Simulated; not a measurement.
Debugging a single point of GaAs (distorted cell) (Python API).

`POSCAR_gaas`
```text
GaAs
1.0
   2.54020000    0.01499000    0.04531000
   0.02952000    5.47128000    0.03919000
   0.04780000    0.02099000    2.89217000
Ga As
1 1
Direct
   0.99202000    0.49305000    0.65333000
   0.00162000    0.99379000    0.00192000
```

Script `run_scf.py`:
```python
# -*- coding: utf-8 -*-
"""SCF run for GaAs, atoms off their sites."""

from dataclasses import dataclass
from pathlib import Path
import warnings

import dft
from ase.io import read
from ase.io.cube import read_cube_data
from ase.units import Bohr


@dataclass
class RunConfig:
    occupations: str = "Fixed"
    cutoff_ev: int = 450
    k_spacing: float = 0.66


opts = RunConfig()

warnings.simplefilter("ignore", dft.DeckWarning)

atoms = read("POSCAR_gaas", format="vasp")
xtal = dft.Crystal.from_ase(atoms)

# functional, basis and sampling
calculation = xtal.calculation()
calculation = calculation.occupations(opts.occupations)
calculation = calculation.basis(opts.cutoff_ev)
calculation = calculation.kpoints(spacing=opts.k_spacing)
calculation = calculation.density()
calculation = calculation.output_files(volumetric_format=["cube", "npy"]).band_table()
planned = calculation.session().plan(threads=1)
facts = planned.describe()
print("plan:", facts["n_bands"], "bands,", len(facts["kpoints_frac"]), "k-points, plane waves", facts["n_pw_range"], "grid", facts["fft_dense"])
done = planned.execute()
r = done.report

print(f"free energy      {r['free_energy_ev']:.5f} eV")
print(f"per atom         {r['free_energy_ev'] / len(done.lattice.sites):.5f} eV")
print(f"SCF iterations   {r['n_iterations']}  (converged: {r['converged']})")

# cube files hold the density in electrons per cubic bohr
folder = Path(done.write_results("cubes"))
print("\n".join((folder / "rho.cube").read_text().splitlines()[: 6 + 2]))
values, cube_atoms = read_cube_data(str(folder / "rho.cube"))
print("electrons from the file:", round(values.mean() * cube_atoms.get_volume() / Bohr ** 3, 3))

# accept the result only where the loop met its thresholds and nothing is doubted
problems = list(r["published_state_doubts"])
if not r["converged"] or r.get("closed_by") != "deck_thresholds":
    problems.append("loop closed by " + str(r.get("closed_by")))
print("accepted" if not problems else f"check before use: {problems}")

fermi = r["fermi_energy_ev"]
print("levels less the Fermi level (eV) at the first k-points (first spin channel where there are two)")
for k, levels in list(zip(r["kpoints_frac"], r["eigenvalues_ev"]))[:6]:
    print("k = ({:.3f}, {:.3f}, {:.3f})".format(*k))
    print("   ", " ".join(f"{e - fermi:.3f}" for e in levels))
```

```console
$ python run_scf.py
plan: 18 bands, 20 k-points, plane waves [854, 877] grid [18, 40, 24]
RunWarning: iter 1: σ=0 fill of 14 bands saw a band overlap (occupied 13.0830 eV > unoccupied 7.7389 eV) — on an unconverged iterate often a transient of an unconverged empty band; one that stands at [...]
RunWarning: the bands overlap at the fill by count (14 filled at each k-point of a channel): the highest filled level, 13.143031 eV at k-index 0, stands 5.4287 eV over the lowest empty one, 7.714332 [...]
free energy      -8637.92843 eV
per atom         -4318.96422 eV
SCF iterations   8  (converged: True)
dft rho
values in e/bohr^3 (x slowest, z fastest)
    2    0.000000    0.000000    0.000000
   18    0.266682    0.001574    0.004757
   40    0.001395    0.258481    0.001851
   24    0.003764    0.001653    0.227725
   31   31.000000    4.848495    5.151768    3.692170
   33   33.000000    0.063388   10.275136    0.084231
electrons from the file: 28.0
check before use: ['band_overlap_at_count']
levels less the Fermi level (eV) at the first k-points (first spin channel where there are two)
k = (0.000, 0.000, 0.000)
    -39.024 -38.877 -38.868 -38.859 -38.837 -18.185 -18.047 -17.837 -17.636 -17.607 -16.861 -11.180 -8.541 0.000 2.599 3.997 4.466 6.422
k = (0.000, 0.000, 0.250)
    -39.018 -38.878 -38.868 -38.845 -38.845 -18.150 -17.935 -17.906 -17.643 -17.630 -15.949 -10.230 -7.482 -5.294 -0.628 1.163 5.157 6.527
k = (0.000, 0.000, -0.500)
    -39.013 -38.880 -38.871 -38.852 -38.826 -18.127 -17.972 -17.819 -17.676 -17.628 -14.417 -9.775 -6.804 -5.557 -5.429 -2.107 6.079 7.842
k = (0.000, -0.500, 0.000)
    -39.024 -38.877 -38.868 -38.859 -38.837 -18.183 -18.020 -17.839 -17.636 -17.607 -16.687 -12.659 -4.387 -2.989 0.103 4.579 4.586 5.350
k = (0.000, -0.500, 0.250)
    -39.018 -38.878 -38.868 -38.845 -38.845 -18.148 -17.921 -17.917 -17.643 -17.630 -15.768 -11.559 -5.375 -4.043 -1.607 -1.250 5.242 7.199
k = (0.000, -0.500, -0.500)
    -39.013 -38.880 -38.871 -38.852 -38.826 -18.127 -17.987 -17.809 -17.676 -17.628 -14.296 -8.940 -8.875 -7.200 -1.645 0.439 3.667 3.976
```
(Warnings from the package without file and line, shortened.)

The script ran to its end, but the result can't be trusted. Why?

The fault: fixed occupations, though the bands overlap at this level of theory. The correction:

```diff
--- before
+++ after
@@ -15,3 +15,4 @@
 class RunConfig:
-    occupations: str = "Fixed"
+    occupations: str = "fermi_dirac"
+    smearing_width: float = 0.05
     cutoff_ev: int = 450
@@ -29,3 +30,3 @@
 calculation = xtal.calculation()
-calculation = calculation.occupations(opts.occupations)
+calculation = calculation.occupations(opts.occupations, width=opts.smearing_width)
 calculation = calculation.basis(opts.cutoff_ev)
```

After the fix:

`python run_scf.py` gives:
```text
plan: 18 bands, 20 k-points, plane waves [854, 877] grid [18, 40, 24]
free energy      -8638.60360 eV
per atom         -4319.30180 eV
SCF iterations   7  (converged: True)
dft rho
values in e/bohr^3 (x slowest, z fastest)
    2    0.000000    0.000000    0.000000
   18    0.266682    0.001574    0.004757
   40    0.001395    0.258481    0.001851
   24    0.003764    0.001653    0.227725
   31   31.000000    4.848495    5.151768    3.692170
   33   33.000000    0.063388   10.275136    0.084231
electrons from the file: 28.0
accepted
levels less the Fermi level (eV) at the first k-points (first spin channel where there are two)
k = (0.000, 0.000, 0.000)
    -36.215 -36.066 -36.061 -36.054 -36.030 -15.020 -14.837 -14.613 -14.477 -14.408 -13.930 -7.996 -5.500 2.904 5.670 7.091 7.348 9.478
k = (0.000, 0.000, 0.250)
    -36.209 -36.070 -36.060 -36.037 -36.037 -14.993 -14.713 -14.681 -14.474 -14.442 -13.030 -7.047 -4.446 -2.355 2.579 4.223 8.033 9.615
k = (0.000, 0.000, -0.500)
    -36.203 -36.075 -36.060 -36.044 -36.019 -14.973 -14.748 -14.596 -14.475 -14.470 -11.519 -6.748 -3.717 -2.510 -2.223 0.973 8.944 10.934
k = (0.000, -0.500, 0.000)
    -36.215 -36.066 -36.061 -36.054 -36.030 -15.014 -14.801 -14.617 -14.477 -14.407 -13.790 -9.477 -1.365 0.129 3.001 7.450 7.819 8.269
k = (0.000, -0.500, 0.250)
    -36.209 -36.070 -36.060 -36.037 -36.037 -14.990 -14.700 -14.692 -14.474 -14.442 -12.871 -8.376 -2.457 -1.007 1.499 1.961 8.110 10.245
k = (0.000, -0.500, -0.500)
    -36.203 -36.075 -36.060 -36.044 -36.019 -14.972 -14.765 -14.584 -14.475 -14.470 -11.407 -5.962 -5.773 -4.003 1.439 3.538 6.762 7.042
```

What to keep in mind:
- Total energies depend on the potentials; only differences at equal settings carry meaning.
- The computed bands are complete only to about 4.3 eV above the Fermi level.
- For a metal this mesh is far too coarse, so the numbers only illustrate the procedure.
- No functional is typed, so the default, PBE, holds.
- Densities and potentials on the grid are those of the valence electrons, and inside the cores they hang on the potentials used.
- The cell is a database structure, distorted on purpose.
- Gaps and levels are Kohn-Sham values on a finite set of k-points, without spin-orbit coupling.
- Finished in 1.7 s on 1 thread of Intel(R) Xeon(R) Platinum 8488C (Sapphire Rapids) (shared host), peak memory 0.44 GiB.
